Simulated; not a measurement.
**In3As: energy landscapes**

The task, for In3As: see how energy and stress answer to the strain pattern (1, 0, 0, 0, 0, 0) and measure how stiffly atom 1 (In) is held.

Computed with an electronic-structure code (DFT PBEsol+D3(BJ), scalar-relativistic, plane waves, PAW, unless a step's input says otherwise).

1 further run of the same task is left out (set aside as unsound or not needed). Runs told in other sessions of the task aren't counted.

### 1 The starting structure

Symmetry: Pm-3m, No. 221, cubic system. The conventional cell has a = 4.502 Å, b = 4.502 Å, c = 4.502 Å, α = 90.00°, β = 90.00°, γ = 90.00°. Around In (site symmetry 4/mmm) lie 8 In at 3.18 Å and 4 As at 3.18 Å. As (site symmetry m-3m) has 12 In at 3.18 Å in its first shell of neighbours.

Structure file:

```cif
data_structure
_symmetry_space_group_name_H-M 'Pm-3m'
_symmetry_Int_Tables_number 221
_cell_length_a 4.5024
_cell_length_b 4.5024
_cell_length_c 4.5024
_cell_angle_alpha 90.000
_cell_angle_beta 90.000
_cell_angle_gamma 90.000
_cell_volume 91.27
loop_
_atom_site_label
_atom_site_type_symbol
_atom_site_symmetry_multiplicity
_atom_site_Wyckoff_symbol
_atom_site_fract_x
_atom_site_fract_y
_atom_site_fract_z
_atom_site_occupancy
In1 In 3 c 0.00000 0.50000 0.50000 1
As1 As 1 a 0.00000 0.00000 0.00000 1
```

It goes back to an entry of the Materials Project, which need not be the stable form.

This cell was relaxed beforehand with the same method: volume 22.82 Å³/atom, gap on the mesh none (metal).

### 2 The reference cell

Reference values: F = -21390.4899 eV; pressure -0.02 GPa; largest force 0.000 eV/Å; gap on the mesh none (metal). It was computed beforehand with the settings of the runs below.

### 3 Setting up energy and stress against strain

The cell is strained by ε times the Voigt pattern (1, 0, 0, 0, 0, 0) (xx, yy, zz, yz, xz, xy; engineering shear), with fractional coordinates fixed (clamped ions). The stress on the pattern is the sum of the stress components weighted by it, tension positive.

### 4 At ε = -0.1500

input.yaml

```yaml
crystal:
  lattice:
    - [3.8270772446, 0.0, 0.0]
    - [0.0, 4.5024438172, 0.0]
    - [0.0, 0.0, 4.5024438172]
  atoms:
    - { symbol: In, position: [0.0, 0.5, 0.5] }
    - { symbol: In, position: [0.5, 0.0, 0.5] }
    - { symbol: In, position: [0.5, 0.5, 0.0] }
    - { symbol: As, position: [0.0, 0.0, 0.0] }
basis:
  ecutwfc: 420
kpoints:
  mp_grid: { grid: [10, 10, 10] }
hamiltonian:
  xc: pbesol
  dispersion: d3bj
scf:
  occupations: { method: gaussian, width: 0.15 }
output:
  forces: true
  stress: true
  eigenvalues: true
```

Run with:

```sh
> dft run input.yaml --threads 1 --pin off --max-ram 2560MiB --backend cpu --events-out ev --progress --plain --runs-dir out
```

Output, shortened:

```text
Warning: RAYON_NUM_THREADS=1 ignored (pool sized by the plan → 1); use --threads N
[...]
Pseudopotentials: kind: paw
Pseudopotential: In, paw, valence charge 13, recommended cutoff 420 eV (normal), In.paw
Pseudopotential: As, paw, valence charge 15, recommended cutoff 420 eV (normal), As.paw
Functional definition: PBEsol
[...]
Crystal: 4 atoms, lattice volume = 77.583 Å³
Basis set: ecut = 420 eV, 1525 PW (Γ), exchange–correlation on 54×64×64 points (8 copies of the dense FFT grid, shifted against one another)
Bands: 33, of which v1, the nominal top of the filled ones, is band 27 counted from 1 (26 counted from 0)
Symmetry: 16 space group operations
Space group: P4/mmm (ITA 123), of the structure as read, at distance tolerance 4.3e-5 Å
k-points: 126 of 1000
[...]
SCF iter   1: F=—  HF=-21390.023783 eV  |F-HF|=—  |Δ(HF+E_count)|=         —  Δρ=4.52e-3  dr2=1.41e-2  ethr=1.77e-3  ⟨swp⟩=6.8  Hψ=18944  notcnv=0  defer=9
[...]
SCF iter   7: F=-21390.018062 eV  HF=-21390.018062 eV  |F-HF|=1.06e-8  |Δ(HF+E_count)|=   3.01e-7  Δρ=6.24e-6  dr2=2.64e-8  ethr=1.85e-10  ⟨swp⟩=8.4  Hψ=19328  notcnv=0
[...]
SCF converged after 7 iterations
Free energy (F): -21390.018062 eV
[...]
E sigma→0 (E₀):  -21390.006466 eV
Entropy (-TS):   -0.023190 eV (-5.798 meV/atom)
Fermi energy:    14.305842 eV
[...]
--- Forces (eV/Å), atoms counted from 1 ---
  atom   1  In    -0.00000000    -0.00000000     0.00000000
  atom   2  In     0.00000000     0.00000000     0.00000000
  atom   3  In     0.00000000    -0.00000000     0.00000000
  atom   4  As     0.00000000     0.00000000     0.00000000
[...]
--- Stress (GPa, compression-positive) ---
       13.546215       0.000000       0.000000
        0.000000      14.476538       0.000000
        0.000000       0.000000      14.476538
  P = ⅓ Tr σ = 14.1664 GPa (141.664 kbar)
--- Band table (eV; the first three rows and the last of 126) ---
[...]
```

It took 31 s on 1 thread of Intel Xeon at 2.50GHz (Skylake/Cascade Lake), shared host; peak memory 0.53 GiB.

### 5 Point ε = 0.1125

Edit input.yaml of step 4 so:

```diff
@@ -2,3 +2,3 @@
   lattice:
-    - [3.8270772446, 0.0, 0.0]
+    - [5.0089687466, 0.0, 0.0]
     - [0.0, 4.5024438172, 0.0]
```

Run with:

```sh
> dft run input.yaml --threads 1 --pin off --max-ram 2560MiB --backend cpu --events-out ev --progress --plain --runs-dir out
```

Output, shortened:

```text
[...]
SCF converged after 8 iterations
Free energy (F): -21390.311548 eV
[...]
E sigma→0 (E₀):  -21390.297117 eV
Entropy (-TS):   -0.028863 eV (-7.216 meV/atom)
Fermi energy:    9.798299 eV
[...]
--- Forces (eV/Å), atoms counted from 1 ---
  atom   1  In     0.00000000     0.00000000     0.00000000
  atom   2  In    -0.00000000     0.00000000     0.00000000
  atom   3  In    -0.00000000     0.00000000     0.00000000
  atom   4  As    -0.00000000     0.00000000     0.00000000
[...]
--- Stress (GPa, compression-positive) ---
       -5.142165       0.000000       0.000000
        0.000000      -4.825216       0.000000
        0.000000       0.000000      -4.825216
  P = ⅓ Tr σ = -4.9309 GPa (-49.309 kbar)
--- Band table (eV; the first three rows and the last of 126) ---
[...]
```

It took 44 s on 1 thread of Intel Xeon at 2.50GHz (Skylake/Cascade Lake), shared host; peak memory 0.59 GiB.

### 6 Point ε = -0.0750

Edit input.yaml of step 5 so:

```diff
@@ -2,3 +2,3 @@
   lattice:
-    - [5.0089687466, 0.0, 0.0]
+    - [4.1647605309, 0.0, 0.0]
     - [0.0, 4.5024438172, 0.0]
```

Run with:

```sh
> dft run input.yaml --threads 1 --pin off --max-ram 2560MiB --backend cpu --events-out ev --progress --plain --runs-dir out
```

Output, shortened:

```text
Warning: RAYON_NUM_THREADS=1 ignored (pool sized by the plan → 1); use --threads N
[...]
Pseudopotentials: kind: paw
Pseudopotential: In, paw, valence charge 13, recommended cutoff 420 eV (normal), In.paw
Pseudopotential: As, paw, valence charge 15, recommended cutoff 420 eV (normal), As.paw
Functional definition: PBEsol
[...]
Crystal: 4 atoms, lattice volume = 84.428 Å³
Basis set: ecut = 420 eV, 1653 PW (Γ), exchange–correlation on 60×64×64 points (8 copies of the dense FFT grid, shifted against one another)
Bands: 33, of which v1, the nominal top of the filled ones, is band 27 counted from 1 (26 counted from 0)
Symmetry: 16 space group operations
Space group: P4/mmm (ITA 123), of the structure as read, at distance tolerance 4.4e-5 Å
k-points: 126 of 1000
[...]
SCF iter   1: F=—  HF=-21390.405918 eV  |F-HF|=—  |Δ(HF+E_count)|=         —  Δρ=3.87e-3  dr2=1.21e-2  ethr=1.77e-3  ⟨swp⟩=6.8  Hψ=18043  notcnv=0  defer=10
[...]
SCF iter   7: F=-21390.399160 eV  HF=-21390.399160 eV  |F-HF|=1.83e-8  |Δ(HF+E_count)|=   2.78e-7  Δρ=5.57e-6  dr2=2.93e-8  ethr=1.85e-10  ⟨swp⟩=8.7  Hψ=19273  notcnv=0
[...]
SCF converged after 7 iterations
Free energy (F): -21390.399160 eV
[...]
E sigma→0 (E₀):  -21390.389011 eV
Entropy (-TS):   -0.020298 eV (-5.074 meV/atom)
Fermi energy:    12.744925 eV
[...]
--- Forces (eV/Å), atoms counted from 1 ---
  atom   1  In    -0.00000000     0.00000000     0.00000000
  atom   2  In    -0.00000000     0.00000000     0.00000000
  atom   3  In    -0.00000000     0.00000000     0.00000000
  atom   4  As    -0.00000000    -0.00000000     0.00000000
[...]
--- Stress (GPa, compression-positive) ---
        5.077590       0.000000       0.000000
        0.000000       5.853681       0.000000
        0.000000       0.000000       5.853681
  P = ⅓ Tr σ = 5.5950 GPa (55.950 kbar)
--- Band table (eV; the first three rows and the last of 126) ---
[...]
```

Wall time 31 s (1 thread of Intel Xeon at 2.50GHz (Skylake/Cascade Lake), shared host); peak memory 0.55 GiB.

### 7 Point ε = 0.0375

Edit input.yaml of step 6 so:

```diff
@@ -2,3 +2,3 @@
   lattice:
-    - [4.1647605309, 0.0, 0.0]
+    - [4.6712854603, 0.0, 0.0]
     - [0.0, 4.5024438172, 0.0]
```

Run with:

```sh
> dft run input.yaml --threads 1 --pin off --max-ram 2560MiB --backend cpu --events-out ev --progress --plain --runs-dir out
```

Output, shortened:

```text
Warning: RAYON_NUM_THREADS=1 ignored (pool sized by the plan → 1); use --threads N
[...]
Pseudopotentials: kind: paw
Pseudopotential: In, paw, valence charge 13, recommended cutoff 420 eV (normal), In.paw
Pseudopotential: As, paw, valence charge 15, recommended cutoff 420 eV (normal), As.paw
Functional definition: PBEsol
[...]
Crystal: 4 atoms, lattice volume = 94.696 Å³
Basis set: ecut = 420 eV, 1847 PW (Γ), exchange–correlation on 64×64×64 points (8 copies of the dense FFT grid, shifted against one another)
Bands: 33, of which v1, the nominal top of the filled ones, is band 27 counted from 1 (26 counted from 0)
Symmetry: 16 space group operations
Space group: P4/mmm (ITA 123), of the structure as read, at distance tolerance 4.6e-5 Å
k-points: 126 of 1000
[...]
SCF iter   1: F=—  HF=-21390.479213 eV  |F-HF|=—  |Δ(HF+E_count)|=         —  Δρ=3.57e-3  dr2=1.98e-2  ethr=1.77e-3  ⟨swp⟩=6.8  Hψ=17325  notcnv=0  defer=8
[...]
SCF iter   8: F=-21390.468939 eV  HF=-21390.468939 eV  |F-HF|=1.68e-9  |Δ(HF+E_count)|=   6.00e-8  Δρ=1.58e-6  dr2=3.70e-9  ethr=1.85e-10  ⟨swp⟩=8.0  Hψ=16249  notcnv=0
[...]
SCF converged after 8 iterations
Free energy (F): -21390.468939 eV
[...]
E sigma→0 (E₀):  -21390.455062 eV
Entropy (-TS):   -0.027755 eV (-6.939 meV/atom)
Fermi energy:    10.817731 eV
[...]
--- Forces (eV/Å), atoms counted from 1 ---
  atom   1  In    -0.00000000     0.00000000     0.00000000
  atom   2  In    -0.00000000     0.00000000     0.00000000
  atom   3  In    -0.00000000     0.00000000     0.00000000
  atom   4  As     0.00000000     0.00000000     0.00000000
[...]
--- Stress (GPa, compression-positive) ---
       -1.917593       0.000000       0.000000
        0.000000      -2.078811       0.000000
        0.000000       0.000000      -2.078811
  P = ⅓ Tr σ = -2.0251 GPa (-20.251 kbar)
--- Band table (eV; the first three rows and the last of 126) ---
[...]
```

It took 39 s on 1 thread of Intel Xeon at 2.50GHz (Skylake/Cascade Lake), shared host; peak memory 0.57 GiB.

### 8 At ε = 0.1500

Edit input.yaml of step 7 so:

```diff
@@ -2,3 +2,3 @@
   lattice:
-    - [4.6712854603, 0.0, 0.0]
+    - [5.1778103898, 0.0, 0.0]
     - [0.0, 4.5024438172, 0.0]
```

Run with:

```sh
> dft run input.yaml --threads 1 --pin off --max-ram 2560MiB --backend cpu --events-out ev --progress --plain --runs-dir out
```

Output, shortened:

```text
[...]
SCF converged after 8 iterations
Free energy (F): -21390.190897 eV
[...]
E sigma→0 (E₀):  -21390.177263 eV
Entropy (-TS):   -0.027267 eV (-6.817 meV/atom)
Fermi energy:    9.351631 eV
[...]
--- Forces (eV/Å), atoms counted from 1 ---
  atom   1  In     0.00000000     0.00000000     0.00000000
  atom   2  In    -0.00000000    -0.00000000     0.00000000
  atom   3  In     0.00000000     0.00000000     0.00000000
  atom   4  As     0.00000000     0.00000000     0.00000000
[...]
--- Stress (GPa, compression-positive) ---
       -6.125310      -0.000000       0.000000
        0.000000      -5.833571       0.000000
        0.000000       0.000000      -5.833571
  P = ⅓ Tr σ = -5.9308 GPa (-59.308 kbar)
--- Band table (eV; the first three rows and the last of 126) ---
[...]
```

It took 44 s on 1 thread of Intel Xeon at 2.50GHz (Skylake/Cascade Lake), shared host; peak memory 0.6 GiB.

### 9 At ε = -0.1125

Edit input.yaml of step 8 so:

```diff
@@ -2,3 +2,3 @@
   lattice:
-    - [5.1778103898, 0.0, 0.0]
+    - [3.9959188878, 0.0, 0.0]
     - [0.0, 4.5024438172, 0.0]
@@ -23 +23,5 @@
   eigenvalues: true
+  write_density: true
+  write_potential: true
+  elf: true
+  volumetric_format: npy
```

Run with:

```sh
> dft run input.yaml --threads 1 --pin off --max-ram 2560MiB --backend cpu --events-out ev --progress --plain --runs-dir out
```

Output, shortened:

```text
Warning: RAYON_NUM_THREADS=1 ignored (pool sized by the plan → 1); use --threads N
[...]
Pseudopotentials: kind: paw
Pseudopotential: In, paw, valence charge 13, recommended cutoff 420 eV (normal), In.paw
Pseudopotential: As, paw, valence charge 15, recommended cutoff 420 eV (normal), As.paw
Functional definition: PBEsol
[...]
Crystal: 4 atoms, lattice volume = 81.005 Å³
Basis set: ecut = 420 eV, 1581 PW (Γ), exchange–correlation on 54×64×64 points (8 copies of the dense FFT grid, shifted against one another)
Bands: 33, of which v1, the nominal top of the filled ones, is band 27 counted from 1 (26 counted from 0)
Symmetry: 16 space group operations
Space group: P4/mmm (ITA 123), of the structure as read, at distance tolerance 4.3e-5 Å
k-points: 126 of 1000
[...]
SCF iter   1: F=—  HF=-21390.257564 eV  |F-HF|=—  |Δ(HF+E_count)|=         —  Δρ=4.28e-3  dr2=1.28e-2  ethr=1.77e-3  ⟨swp⟩=6.8  Hψ=18582  notcnv=0  defer=9
[...]
SCF iter   7: F=-21390.251863 eV  HF=-21390.251863 eV  |F-HF|=1.44e-8  |Δ(HF+E_count)|=   3.99e-7  Δρ=6.98e-6  dr2=3.06e-8  ethr=1.85e-10  ⟨swp⟩=11.9  Hψ=33874  notcnv=0
[...]
SCF converged after 7 iterations
Free energy (F): -21390.251863 eV
[...]
E sigma→0 (E₀):  -21390.240919 eV
Entropy (-TS):   -0.021888 eV (-5.472 meV/atom)
Fermi energy:    13.510195 eV
[...]
--- Forces (eV/Å), atoms counted from 1 ---
  atom   1  In     0.00000000     0.00000000     0.00000000
  atom   2  In    -0.00000000     0.00000000     0.00000000
  atom   3  In    -0.00000000    -0.00000000     0.00000000
  atom   4  As     0.00000000     0.00000000     0.00000000
[...]
--- Stress (GPa, compression-positive) ---
        8.648083       0.000000       0.000000
        0.000000       9.805674       0.000000
        0.000000       0.000000       9.805674
  P = ⅓ Tr σ = 9.4198 GPa (94.198 kbar)
--- Band table (eV; the first three rows and the last of 126) ---
[...]
```

Run time: 45 s. Hardware: 1 thread of Intel Xeon at 2.50GHz (Skylake/Cascade Lake), shared host; peak memory 0.54 GiB.

Density in a lattice plane of the grid's cell (edges 4.00 and 4.50 Å, at 0.000 of the third edge), which holds In and As.

Ten even steps from ' ' (0.08 e/Å³) to '@' (33.81 e/Å³):
```
**++::..                              ..::++
::::..                                  ..::
                                            
                                            
                                            
                                            
                                            
                  ..........                
                ....::--::....              
                ..::------::..              
                ....::--::....              
                  ..........                
                                            
                                            
                                            
                                            
                                            
::::..                                  ..::
**++::..                              ..::++
@@##==..                              ..==##
```
Columns run along the first of these edges and rows up along the second, over one cell in 22 and 20 even steps from the bottom left corner. Atoms in the plane (fractional): In at (0.50, 0.50), As at (0.00, 0.00).

ELF in the same plane.

Values, 12 rows by 10 columns:
```
0.28 0.47 0.66 0.53 0.20 0.11 0.20 0.53 0.66 0.47
0.62 0.65 0.61 0.39 0.21 0.18 0.21 0.39 0.61 0.65
0.58 0.55 0.42 0.26 0.22 0.23 0.22 0.26 0.42 0.55
0.30 0.29 0.26 0.23 0.27 0.24 0.27 0.23 0.26 0.29
0.13 0.18 0.23 0.28 0.11 0.03 0.11 0.28 0.23 0.18
0.10 0.17 0.23 0.28 0.02 0.00 0.02 0.28 0.23 0.17
0.13 0.18 0.23 0.28 0.11 0.03 0.11 0.28 0.23 0.18
0.30 0.29 0.26 0.23 0.27 0.24 0.27 0.23 0.26 0.29
0.58 0.55 0.42 0.26 0.22 0.23 0.22 0.26 0.42 0.55
0.62 0.65 0.61 0.39 0.21 0.18 0.21 0.39 0.61 0.65
0.28 0.47 0.66 0.53 0.20 0.11 0.20 0.53 0.66 0.47
0.44 0.29 0.66 0.56 0.20 0.09 0.20 0.56 0.66 0.29
```
Columns run along the first of these edges and rows up along the second, over one cell in 10 and 12 even steps from the bottom left corner. Atoms in the plane (fractional): In at (0.50, 0.50), As at (0.00, 0.00).

Both are smooth fields of the valence electrons: close to the nuclei they are not physical.

Outside the cores ELF peaks at 0.66 in the shell around As, 0.8 Å from As.

### 10 The scan collected

Collected from the runs (energy zero: the undisturbed cell):

| ε | ΔE (meV/atom) | stress on the pattern (GPa) | pressure (GPa) |
| --- | --- | --- | --- |
| -0.1500 | 118.0 | -13.55 | 14.2 |
| -0.1125 | 59.5 | -8.65 | 9.4 |
| -0.0750 | 22.7 | -5.08 | 5.6 |
| 0.0000 | 0.0 | 0.02 | 0.0 |
| 0.0375 | 5.2 | 1.92 | -2.0 |
| 0.1125 | 44.6 | 5.14 | -4.9 |
| 0.1500 | 74.8 | 6.13 | -5.9 |

### 11 Setting up moving one atom along a line

Atom 1 (In) is moved by x along the Cartesian unit vector (-0.707, -0.707, 0.000); the cell and all other atoms stay fixed. Forces below are components along that vector, summed over the moved atoms. In a periodic cell its images move with it.

### 12 At x = -0.450 Å

Edit input.yaml of step 9 so:

```diff
@@ -2,3 +2,3 @@
   lattice:
-    - [3.9959188878, 0.0, 0.0]
+    - [4.5024438172, 0.0, 0.0]
     - [0.0, 4.5024438172, 0.0]
@@ -6,3 +6,3 @@
   atoms:
-    - { symbol: In, position: [0.0, 0.5, 0.5] }
+    - { symbol: In, position: [0.0706722981, 0.5706722981, 0.5] }
     - { symbol: In, position: [0.5, 0.0, 0.5] }
@@ -23,5 +23 @@
   eigenvalues: true
-  write_density: true
-  write_potential: true
-  elf: true
-  volumetric_format: npy
```

Run with:

```sh
> dft run input.yaml --threads 1 --pin off --max-ram 2560MiB --backend cpu --events-out ev --progress --plain --runs-dir out
```

Output, shortened:

```text
Warning: RAYON_NUM_THREADS=1 ignored (pool sized by the plan → 1); use --threads N
[...]
Pseudopotentials: kind: paw
Pseudopotential: In, paw, valence charge 13, recommended cutoff 420 eV (normal), In.paw
Pseudopotential: As, paw, valence charge 15, recommended cutoff 420 eV (normal), As.paw
Functional definition: PBEsol
[...]
Crystal: 4 atoms, lattice volume = 91.274 Å³
Basis set: ecut = 420 eV, 1791 PW (Γ), exchange–correlation on 64×64×64 points (8 copies of the dense FFT grid, shifted against one another)
Bands: 33, of which v1, the nominal top of the filled ones, is band 27 counted from 1 (26 counted from 0)
Symmetry: 2 space group operations
Space group: Pm (ITA 6), of the structure as read, at distance tolerance 4.5e-5 Å
k-points: 312 of 1000 (time reversal used)
[...]
SCF iter   1: F=—  HF=-21390.192666 eV  |F-HF|=—  |Δ(HF+E_count)|=         —  Δρ=3.77e-3  dr2=1.31e-2  ethr=1.77e-3  ⟨swp⟩=6.9  Hψ=46621  notcnv=0  defer=14
[...]
SCF iter   7: F=-21390.186903 eV  HF=-21390.186903 eV  |F-HF|=7.03e-9  |Δ(HF+E_count)|=   6.32e-8  Δρ=3.37e-6  dr2=1.30e-8  ethr=1.85e-10  ⟨swp⟩=8.3  Hψ=41840  notcnv=0
[...]
SCF converged after 7 iterations
Free energy (F): -21390.186903 eV
[...]
E sigma→0 (E₀):  -21390.176064 eV
Entropy (-TS):   -0.021677 eV (-5.419 meV/atom)
Fermi energy:    11.405919 eV
[...]
--- Forces (eV/Å), atoms counted from 1 ---
  atom   1  In    -1.31998517    -0.90540532     0.00000000
  atom   2  In     1.04610159     1.04700300     0.00000000
  atom   3  In     0.68423960    -0.33672564     0.00000000
  atom   4  As    -0.41033402     0.19512018     0.00000000
[...]
--- Stress (GPa, compression-positive) ---
        2.202738       1.602179       0.000000
        1.602179       2.306171       0.000000
        0.000000       0.000000       1.195552
  P = ⅓ Tr σ = 1.9015 GPa (19.015 kbar)
--- Band table (eV; the first three rows and the last of 312) ---
[...]
```

It took 2.4 min on 1 thread of Intel Xeon at 2.50GHz (Skylake/Cascade Lake), shared host; peak memory 0.9 GiB.

[end of part 1 of 2]
